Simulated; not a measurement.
# V2Te6Mo: a trial structure relaxed, part 4 of 4

Where does this trial cell of V2Te6Mo go when cell and atoms are let free?

DFT PBE, scalar-relativistic, plane waves, PAW. The steps go on from the part before.

**5. Changed: hubbard.sites [{species: Mo, l: d, u_eff: 2.0}], hubbard.double_counting fll, n_extra_bands 16**

File input.yaml:

```yaml
crystal:
  lattice:
    - [3.5861250909, 0.0, 0.0]
    - [-1.7930625455, 3.1056754298, 0.0]
    - [0.0, 0.0, 25.4839721958]
  atoms:
    - { symbol: V, position: [0.0, 0.0, 0.3350432457], spin: 1.11 }
    - { symbol: V, position: [0.0, 0.0, 0.6649567543], spin: 1.11 }
    - { symbol: Te, position: [0.3333333333, 0.6666666667, 0.2661329475] }
    - { symbol: Te, position: [0.3333333333, 0.6666666667, 0.5960308095] }
    - { symbol: Te, position: [0.3333333333, 0.6666666667, 0.929512123] }
    - { symbol: Te, position: [0.3333333333, 0.6666666667, 0.070487877] }
    - { symbol: Te, position: [0.3333333333, 0.6666666667, 0.4039691905] }
    - { symbol: Te, position: [0.3333333333, 0.6666666667, 0.7338670525] }
    - { symbol: Mo, position: [0.0, 0.0, 0.0] }
basis:
  ecutwfc: 420
kpoints:
  mp_grid: { grid: [12, 12, 2] }
hamiltonian:
  xc: pbe
  hubbard: { sites: [{ species: Mo, l: d, u_eff: 2.0 }], double_counting: fll }
scf:
  occupations: { method: gaussian, width: 0.01 }
  n_extra_bands: 16
output:
  forces: true
  eigenvalues: true
  stress: true
magnetization:
  spin_polarized: true
```

Command:

```sh
dft run input.yaml --threads 4 --pin off --max-ram 8192MiB --backend cpu --events-out ev --progress --plain --runs-dir out
```

What it wrote:

```text
Warning: RAYON_NUM_THREADS=4 ignored (pool sized by the plan → 4); use --threads N
V: projections on atomic orbitals take those of the free atom [Ne] 3s2 3p6 3d3 4s2, of charge +0.00 (hamiltonian.pseudopotentials.projection_atoms); the dataset's partial waves leave at most 5.8e-7 of an orbital's norm unspanned inside its sphere
Te: projections on atomic orbitals take those of the free atom [Kr] 4d10 5s2 5p4, of charge +0.00 (hamiltonian.pseudopotentials.projection_atoms); the dataset's partial waves leave at most 7.8e-6 of an orbital's norm unspanned inside its sphere
Mo: projections on atomic orbitals take those of the free atom [Ar 3d10] 4s2 4p6 4d5 5s1, of charge +0.00 (hamiltonian.pseudopotentials.projection_atoms); the dataset's partial waves leave at most 6.0e-6 of an orbital's norm unspanned inside its sphere
scf.n_extra_bands = 16 over 68 filled bands (N_el = 136.0): the run solves 84 bands
Engine: dft, x86_64-unknown-linux-gnu
Pseudopotentials: kind: paw
Pseudopotential: V, paw, valence charge 13, recommended cutoff 420 eV (normal), V.paw
Pseudopotential: Te, paw, valence charge 16, recommended cutoff 420 eV (normal), Te.paw
Pseudopotential: Mo, paw, valence charge 14, recommended cutoff 420 eV (normal), Mo.paw
Functional definition: PBE
  parameter kappa = 0.804
  parameter beta = 0.06672455060314922
  exchange = pbe_x(kappa = kappa, mu = beta*pi^2/3)
  correlation = pbe_c(beta = beta)
Crystal: 9 atoms, lattice volume = 283.824 Å³
Basis set: ecut = 420 eV, 5443 PW (Γ), exchange–correlation on 48×48×360 points (8 copies of the dense FFT grid, shifted against one another)
Bands: 84, of which v1, the nominal top of the filled ones, is band 68 counted from 1 (67 counted from 0)
Symmetry: 12 space group operations
Space group: P-6m2 (ITA 187), of the structure as read, at distance tolerance 6.6e-5 Å
Magnetic group: BNS 187.209 (UNI 1439), of the structure as read, at distance tolerance 6.6e-5 Å
k-points: 38 of 288 (time reversal used)
Non-local potential: V, projectors of the file, l = 0: 3, l = 1: 2, l = 2: 3, l = 3: 1
Non-local potential: Te, projectors of the file, l = 0: 2, l = 1: 2, l = 2: 2, l = 3: 2
Non-local potential: Mo, projectors of the file, l = 0: 3, l = 1: 2, l = 2: 2, l = 3: 1
PAW form: soft (Blöchl's): semilocal exchange-correlation on the pseudo side does not see the compensation charge
PAW one-centre angular grid: V, 590 points (default); XC on 64 Gauss nodes
PAW one-centre angular grid: Te, 590 points (default); XC on 64 Gauss nodes
PAW one-centre angular grid: Mo, 590 points (default); XC on 64 Gauss nodes
Starting moments: Σ|m| = 2.22 μB on 2 of 9 sites
Initial wavefunctions: pseudopotential atomic-orbital guess
Functional: x = pbe(κ = 0.804, μ = 0.2195149727645171), c = pbe(β = 0.06672455060314922)
SCF iter   1: F=—  HF=-52663.326507 eV  |F-HF|=—  |Δ(HF+E_count)|=         —  Δρ=4.90e-2 (↑2.84e-2 ↓4.90e-2)  dr2=1.29e2  dr2_m=5.95e-1  M=0.385 μB ∫|m|=1.671 μB  β_m=0.30  ethr=3.10e-3  ⟨swp⟩=6.7  Hψ=23685  notcnv=0  defer=29
preconditioner: auto → none  [metal: Δε(μ)=0.007 eV  Ē_g=6.840 eV  σ=0.010 eV  W_gap=0.40  n_scr=84 (ndim 8)  ℏωp=15.9 eV  f_vac=0.198  D(μ)=12.97/eV (n_scr^D=124)  sad-step TF]
SCF iter   2: F=—  HF=-52662.125415 eV  |F-HF|=—  |Δ(HF+E_count)|=    1.20e0  Δρ=3.21e-2 (↑3.21e-2 ↓1.91e-2)  dr2=8.72e0  dr2_m=1.70e-1  M=1.515 μB ∫|m|=1.825 μB  β_m=0.30  ethr=3.10e-3  ⟨swp⟩=3.0  Hψ=12294  notcnv=0  defer=679
preconditioner: auto → Resta (q_TF=auto, 2.413 Å⁻¹)  ε∞=6.0  [insulator: Δε(μ)=0.062 eV  Ē_g=7.110 eV  σ=0.010 eV  W_gap=0.60  n_scr=84 (ndim 8)  ℏωp=15.9 eV  f_vac=0.196  D(μ)=5.21/eV (n_scr^D=14)  ε∞_Penn≈6.0]
spin=Collinear: Resta preconditioning applied to the charge; magnetization (m = ρ↑ − ρ↓) channel mixes plain (no charge-response kernel on spin).
SCF iter   3: F=—  HF=-52661.137338 eV  |F-HF|=—  |Δ(HF+E_count)|=   9.88e-1  Δρ=9.38e-3 (↑9.38e-3 ↓9.19e-3)  dr2=3.02e0  dr2_m=3.14e-2  M=1.599 μB ∫|m|=2.040 μB  β_m=1.00  ethr=3.10e-3  ⟨swp⟩=2.7  Hψ=12603  notcnv=0  defer=730
SCF iter   4: F=—  HF=-52660.932077 eV  |F-HF|=—  |Δ(HF+E_count)|=   2.05e-1  Δρ=7.83e-3 (↑6.28e-3 ↓7.83e-3)  dr2=1.15e0  dr2_m=1.46e-2  M=1.850 μB ∫|m|=2.327 μB  β_m=1.00  ethr=2.22e-3  ⟨swp⟩=2.1  Hψ=6574  notcnv=0  defer=688
SCF iter   5: F=—  HF=-52660.729035 eV  |F-HF|=—  |Δ(HF+E_count)|=   2.03e-1  Δρ=4.49e-3 (↑4.49e-3 ↓2.96e-3)  dr2=1.68e-1  dr2_m=1.54e-2  M=2.000 μB ∫|m|=2.593 μB  β_m=1.00  ethr=8.44e-4  ⟨swp⟩=2.7  Hψ=9122  notcnv=0  defer=683
SCF iter   6: F=—  HF=-52660.715594 eV  |F-HF|=—  |Δ(HF+E_count)|=   1.34e-2  Δρ=1.66e-3 (↑1.23e-3 ↓1.66e-3)  dr2=5.80e-2  dr2_m=4.21e-4  M=2.000 μB ∫|m|=2.676 μB  β_m=1.00  ethr=1.24e-4  ⟨swp⟩=2.8  Hψ=8674  notcnv=0  defer=683
SCF iter   7: F=—  HF=-52660.722789 eV  |F-HF|=—  |Δ(HF+E_count)|=   7.19e-3  Δρ=9.08e-4 (↑9.08e-4 ↓6.66e-4)  dr2=1.66e-2  dr2_m=3.71e-4  M=2.000 μB ∫|m|=2.728 μB  β_m=0.30  ethr=4.26e-5  ⟨swp⟩=2.4  Hψ=7883  notcnv=0  defer=667
Mixer restart at iter 7: flushing history
spin-set hold released at iteration 7 (site moments contracting): the magnetisation degrees of freedom join the quasi-Newton model from the next iteration; the mixer history was flushed
SCF iter   8: F=—  HF=-52660.727941 eV  |F-HF|=—  |Δ(HF+E_count)|=   5.15e-3  Δρ=5.95e-4 (↑5.95e-4 ↓5.95e-4)  dr2=9.79e-3  dr2_m=2.68e-4  M=2.000 μB ∫|m|=2.738 μB  β_m=0.65  ethr=1.22e-5  ⟨swp⟩=2.3  Hψ=6566  notcnv=0  defer=667
SCF iter   9: F=—  HF=-52660.736428 eV  |F-HF|=—  |Δ(HF+E_count)|=   8.49e-3  Δρ=1.42e-3 (↑1.42e-3 ↓6.74e-4)  dr2=2.47e-2  dr2_m=4.20e-4  M=2.000 μB ∫|m|=2.780 μB  β_m=0.56  ethr=7.20e-6  ⟨swp⟩=3.3  Hψ=8262  notcnv=0  defer=662
SCF iter  10: F=—  HF=-52660.736033 eV  |F-HF|=—  |Δ(HF+E_count)|=   3.96e-4  Δρ=6.39e-4 (↑5.49e-4 ↓6.39e-4)  dr2=7.61e-3  dr2_m=9.06e-6  M=2.000 μB ∫|m|=2.780 μB  β_m=0.46  ethr=7.20e-6  ⟨swp⟩=3.1  Hψ=11874  notcnv=0  defer=639
SCF iter  11: F=—  HF=-52660.735769 eV  |F-HF|=—  |Δ(HF+E_count)|=   2.64e-4  Δρ=1.74e-4 (↑1.74e-4 ↓1.45e-4)  dr2=9.91e-4  dr2_m=3.39e-5  M=2.000 μB ∫|m|=2.792 μB  β_m=0.67  ethr=5.60e-6  ⟨swp⟩=2.4  Hψ=7194  notcnv=0  defer=639
SCF iter  12: F=—  HF=-52660.736302 eV  |F-HF|=—  |Δ(HF+E_count)|=   5.33e-4  Δρ=1.23e-4 (↑1.21e-4 ↓1.23e-4)  dr2=5.57e-4  dr2_m=4.15e-7  M=2.000 μB ∫|m|=2.802 μB  β_m=0.59  ethr=7.29e-7  ⟨swp⟩=2.5  Hψ=7946  notcnv=0  defer=642
SCF iter  13: F=—  HF=-52660.736324 eV  |F-HF|=—  |Δ(HF+E_count)|=   2.21e-5  Δρ=7.45e-5 (↑7.45e-5 ↓3.65e-5)  dr2=8.40e-5  dr2_m=2.07e-6  M=2.000 μB ∫|m|=2.806 μB  β_m=0.75  ethr=4.09e-7  ⟨swp⟩=2.2  Hψ=7946  notcnv=0  defer=629
SCF iter  14: F=—  HF=-52660.736338 eV  |F-HF|=—  |Δ(HF+E_count)|=   1.46e-5  Δρ=2.38e-5 (↑1.50e-5 ↓2.38e-5)  dr2=1.03e-5  dr2_m=3.42e-7  M=2.000 μB ∫|m|=2.807 μB  β_m=0.87  ethr=6.18e-8  ⟨swp⟩=2.1  Hψ=7257  notcnv=0  defer=630
SCF iter  15: F=—  HF=-52660.736340 eV  |F-HF|=—  |Δ(HF+E_count)|=   1.64e-6  Δρ=7.88e-6 (↑6.71e-6 ↓7.88e-6)  dr2=1.34e-6  dr2_m=1.57e-8  M=2.000 μB ∫|m|=2.806 μB  β_m=0.94  ethr=7.56e-9  ⟨swp⟩=2.2  Hψ=7471  notcnv=0  defer=629
SCF iter  16: F=—  HF=-52660.736340 eV  |F-HF|=—  |Δ(HF+E_count)|=   4.67e-7  Δρ=6.30e-6 (↑6.30e-6 ↓4.21e-6)  dr2=6.11e-7  dr2_m=3.87e-9  M=2.000 μB ∫|m|=2.805 μB  β_m=0.97  ethr=9.87e-10  ⟨swp⟩=2.0  Hψ=7561  notcnv=0  defer=629
iter 17 met the thresholds in force, and the SCF goes on: an eigenvalue changes by 0.93 meV, over its tolerance of 0.50 meV (output.eigenvalues, Limitations)
SCF iter  17: F=-52660.736341 eV  HF=-52660.736341 eV  |F-HF|=2.63e-9  |Δ(HF+E_count)|=   1.59e-7  Δρ=1.58e-6 (↑1.58e-6 ↓1.47e-6)  dr2=4.43e-8  dr2_m=8.58e-11  M=2.000 μB ∫|m|=2.805 μB  β_m=0.92  ethr=7.35e-11  ⟨swp⟩=11.1  Hψ=29891  notcnv=0
iter 18 met the thresholds in force, and the SCF goes on: an eigenvalue changes by 0.61 meV, over its tolerance of 0.50 meV (output.eigenvalues, Limitations)
SCF iter  18: F=-52660.736341 eV  HF=-52660.736341 eV  |F-HF|=2.86e-8  |Δ(HF+E_count)|=   2.67e-8  Δρ=1.82e-6 (↑1.82e-6 ↓9.94e-7)  dr2=3.51e-8  dr2_m=4.96e-10  M=2.000 μB ∫|m|=2.805 μB  β_m=1.00  ethr=3.25e-11  ⟨swp⟩=2.5  Hψ=19012  notcnv=0
Mixer restart at iter 18: flushing history
SCF iter  19: F=-52660.736337 eV  HF=-52660.736341 eV  |F-HF|=3.71e-6  |Δ(HF+E_count)|=   3.04e-7  Δρ=1.46e-5 (↑1.46e-5 ↓1.05e-5)  dr2=3.88e-6  dr2_m=1.21e-8  M=2.000 μB ∫|m|=2.805 μB  β_m=1.00  ethr=2.58e-11  ⟨swp⟩=3.0  Hψ=11644  notcnv=0  κ⁻¹=1.0e0(r=1)
SCF iter  20: F=-52660.736341 eV  HF=-52660.736341 eV  |F-HF|=2.34e-8  |Δ(HF+E_count)|=   2.98e-7  Δρ=6.59e-7 (↑6.59e-7 ↓6.44e-7)  dr2=2.52e-8  dr2_m=7.68e-12  M=2.000 μB ∫|m|=2.805 μB  ethr=2.58e-11  ⟨swp⟩=2.4  Hψ=20268  notcnv=0
SCF 1 converged in 20 iterations: F = -52660.736341 eV  dr2 = 2.52e-8
SCF converged after 20 iterations
an eigenvalue changed by more than its tolerance at an iteration that met the thresholds in force, so the SCF went on 2 times, its first undamped step at iteration 18: the last check found none over its tolerance
Magnetization: 2.0000 μB (69.0000 up, 67.0000 down)
Absolute magnetization: 2.8121 μB (∫|ρ↑−ρ↓|, with the PAW one-centre terms)
Spin contamination: 0.0957 ħ² per cell (⟨S²⟩ above its minimum at these occupations)
Per-site moments (μB) at R_I (Å): [(1.0068180294525648, 1.1198961071722286), (1.0068180294525628, 1.1198961071722284), (-0.062209952274348265, 1.1198961071722286), (-0.06227460279973387, 1.1200025060867205), (0.0002848249508501374, 1.13069387337966), (0.0002848249508502445, 1.1306938733796599), (-0.06227460279973403, 1.1200025060867211), (-0.06220995227434809, 1.1198961071722284), (0.00021794915063047394, 1.1306938733796599)]
Free energy (F): -52660.736341 eV
Harris-Foulkes:  -52660.736341 eV  (|F-HF|=2.34e-8)
Internal energy: -52660.736341 eV  (E = F + TS)
E sigma→0 (E₀):  -52660.736341 eV
Fermi energy:    8.044193 eV
--- Per-component energies (eV) ---
  E_band       = -2356.156295
  E_kinetic    = 2196.202193
  E_local      = -18416.559785  (includes V_loc(G=0)·N_el)
  E_nonlocal   = -1804.760114
  E_hartree    = 9838.545396
  E_xc         = -1188.907415
  E_vxc        = -1182.873983  (∫ρ·V_xc dr)
  E_hubbard    = 2.474213  (on-site DFT+U / exact-exchange correction)
  E_vhub       = -0.529535  (the Hubbard potential's part of the band-sum identity)
  E_paw        = -33404.531048  (= ΣΔE_a)
  E_vpaw       = -2824.712528  (= ΣTr[D̂ρ^β])
  E_aug_tail   = -0.000567  (compensation charges beyond the density's cutoff)
  E_ewald      = -9883.199212
  E_smearing   = -0.000000  (= −TS)
  E_closure    = 0.000000  (closes the sum)
  Σ components = -52660.736341   (vs F -52660.736341, Δ=0.00e0)
--- Forces (eV/Å), atoms counted from 1 ---
  atom   1  V      0.00000000     0.00000000     0.00092709
  atom   2  V      0.00000000     0.00000000    -0.00092709
  atom   3  Te    -0.00000000    -0.00000000    -0.00126011
  atom   4  Te    -0.00000000    -0.00000000    -0.00003417
  atom   5  Te    -0.00000000    -0.00000000     0.02671652
  atom   6  Te    -0.00000000    -0.00000000    -0.02671652
  atom   7  Te    -0.00000000    -0.00000000     0.00003417
  atom   8  Te    -0.00000000    -0.00000000     0.00126011
  atom   9  Mo     0.00000000     0.00000000     0.00000000
  max |Σ_I F_I| component: 2.31e-16 eV/Å
--- Stress (GPa, compression-positive) ---
       -0.035052       0.000000       0.000000
        0.000000      -0.035052       0.000000
        0.000000       0.000000      -0.044085
  P = ⅓ Tr σ = -0.0381 GPa (-0.381 kbar)
--- Band table (eV; the first three rows and the last of 76) ---
  k-point 0 ↑: bands = ["-56.6551", "-56.6551", "-52.5806", "-30.5511", "-30.5511", "-30.5511", "-30.5511", "-30.4118", "-30.4118", "-28.4621", "-28.4621", "-28.4523", "-28.4523", "-28.3941", "-28.3941", "-28.3874", "-28.3874", "-28.3874", "-28.3874", "-28.3837", "-28.3837", "-28.3830", "-28.3830", "-28.3830", "-28.3830", "-28.3694", "-28.3601", "-28.3271", "-28.3271", "-28.3271", "-28.3271", "-28.3252", "-28.3252", "-28.3252", "-28.3252", "-28.3192", "-28.3192", "-28.3073", "-28.3073", "-26.7061", "-26.6119", "-26.6119", "-4.4119", "-4.4004", "-4.3988", "-3.4644", "-3.4627", "-3.4412", "3.1337", "3.2691", "3.3362", "6.3135", "6.3230", "6.3230", "6.3279", "6.6704", "6.6704", "6.6711", "6.6711", "6.8158", "7.1250", "7.1250", "7.4577", "7.4577", "7.4586", "7.4586", "7.5430", "7.7333", "7.7626", "10.8216", "10.8216", "10.8317", "10.8317", "10.8467", "10.8467", "10.8575", "10.8575", "10.9953", "10.9953", "11.2628", "11.2628", "12.3381", "13.1596", "13.3202"]
  k-point 1 ↑: bands = ["-56.6551", "-56.6551", "-52.5806", "-30.5511", "-30.5511", "-30.5511", "-30.5511", "-30.4118", "-30.4118", "-28.4621", "-28.4621", "-28.4523", "-28.4523", "-28.3941", "-28.3941", "-28.3874", "-28.3874", "-28.3874", "-28.3874", "-28.3837", "-28.3837", "-28.3830", "-28.3830", "-28.3830", "-28.3830", "-28.3694", "-28.3601", "-28.3271", "-28.3271", "-28.3271", "-28.3271", "-28.3252", "-28.3252", "-28.3252", "-28.3252", "-28.3192", "-28.3192", "-28.3073", "-28.3073", "-26.7061", "-26.6119", "-26.6119", "-4.4080", "-4.4078", "-4.3953", "-3.4709", "-3.4511", "-3.4464", "3.1507", "3.2279", "3.3611", "6.1841", "6.3230", "6.3230", "6.6002", "6.6528", "6.6704", "6.6704", "6.6711", "6.6711", "7.1250", "7.1250", "7.4577", "7.4577", "7.4586", "7.4586", "7.6075", "7.6649", "7.7856", "10.8215", "10.8215", "10.8319", "10.8319", "10.8464", "10.8464", "10.8576", "10.8576", "10.9953", "10.9953", "11.2628", "11.2628", "12.5228", "12.6654", "13.8712"]
  k-point 2 ↑: bands = ["-56.6549", "-56.6549", "-52.5801", "-30.5533", "-30.5533", "-30.5518", "-30.5518", "-30.4121", "-30.4121", "-28.4615", "-28.4608", "-28.4532", "-28.4512", "-28.3946", "-28.3943", "-28.3869", "-28.3869", "-28.3863", "-28.3863", "-28.3853", "-28.3838", "-28.3832", "-28.3832", "-28.3821", "-28.3821", "-28.3689", "-28.3595", "-28.3272", "-28.3272", "-28.3269", "-28.3269", "-28.3258", "-28.3258", "-28.3251", "-28.3251", "-28.3185", "-28.3185", "-28.3068", "-28.3067", "-26.7023", "-26.6197", "-26.6133", "-4.3239", "-4.3117", "-4.3114", "-3.4012", "-3.3900", "-3.3705", "3.2319", "3.3639", "3.4284", "6.1177", "6.1646", "6.3025", "6.3982", "6.4727", "6.4741", "6.6429", "6.7153", "6.7161", "7.0019", "7.2474", "7.3643", "7.3654", "7.4077", "7.4849", "7.5392", "7.7145", "7.7432", "10.2835", "10.3262", "10.3963", "10.4230", "10.6199", "10.6302", "10.6318", "10.7612", "10.8557", "10.8674", "11.0679", "11.0805", "12.5576", "13.3400", "13.5382"]
  k-point 37 ↓: bands = ["-55.6351", "-55.6351", "-52.5725", "-29.5349", "-29.5349", "-29.5231", "-29.5231", "-29.5053", "-29.5053", "-28.4631", "-28.4464", "-28.4427", "-28.4422", "-28.4110", "-28.4006", "-28.3954", "-28.3954", "-28.3948", "-28.3948", "-28.3935", "-28.3935", "-28.3885", "-28.3882", "-28.3854", "-28.3854", "-28.3634", "-28.3500", "-28.3471", "-28.3471", "-28.3451", "-28.3451", "-28.3278", "-28.3278", "-28.3251", "-28.3251", "-28.3195", "-28.3195", "-28.3104", "-28.3104", "-26.7080", "-26.6703", "-26.6425", "-2.3624", "-2.3549", "-2.3035", "-2.0435", "-1.8045", "-1.7932", "3.6692", "3.7942", "4.0104", "4.0227", "4.2780", "4.2879", "4.2907", "4.3037", "4.3552", "5.0564", "5.0790", "5.1096", "5.2172", "5.3292", "5.4255", "6.3669", "6.9668", "7.0744", "7.9968", "8.8343", "8.8454", "8.9765", "9.6465", "9.6468", "9.8712", "9.9419", "9.9921", "10.2763", "10.3102", "10.4710", "11.2365", "11.3876", "11.9887", "12.4616", "12.6254", "12.8725"]
Occupation matrices written to <dir>
```

It took 3 min on 4 threads of Intel Xeon at 2.50GHz (Skylake/Cascade Lake), shared host; peak memory 1.9 GiB.

```
    run     ending                                                     energy change  pressure (GPa)  gap (eV)  abs. moment (μB)  force (eV/Å)  cycles    time
 step 4  converged                                                                 0             0.0      0.07              2.81          0.00       -  13 min
variant  converged  +275.1 meV/atom (Hubbard term changed: no physical gain or loss)             0.0      0.09              2.81          0.03      20   3 min
```

Changing the Hubbard U, double counting of the Hubbard term and band count moves the energy by +275.1 meV/atom, and the gap on the mesh goes from 0.07 to 0.09 eV and the largest force goes from 0.00 to 0.03 eV/Å. The U term adds an energy of its own, so the shift says nothing about which run is better.

**6. Results**

The summary covers parts 1 to 4. Changes of volume or cell count from the first structure of part 1.

| quantity | value |
| --- | --- |
| symmetry at the end (tolerance 0.02 Å) | space group P-6m2 (No. 187) |
| conventional cell | a = 3.586 Å, b = 3.586 Å, c = 25.484 Å, α = 90.00°, β = 90.00°, γ = 120.00° |
| volume | 31.54 Å³/atom |
| energy over the elements | -0.29 eV/atom |
| gap on the mesh | 0.07 eV |
| total moment | 2.00 μB/cell |

In words: The space group P-6m2 (No. 187) is kept, and the volume per atom grows by 12.1 % from the first guess. It lies below the elements, which doesn't yet make it stable: competing phases were not computed in this session. No finished test with a distortion of lower symmetry is shown, so the end may be a saddle point. These runs have no spin-orbit coupling; with Te it would split and shift bands. Layers here are held mostly by dispersion, which this level lacks, so their spacing and the stiffness across them are unreliable there. Where forces pass 15 eV/Å atoms stand far too close, the PAW spheres overlap strongly and those numbers are rough. Other magnetic orders were not searched.
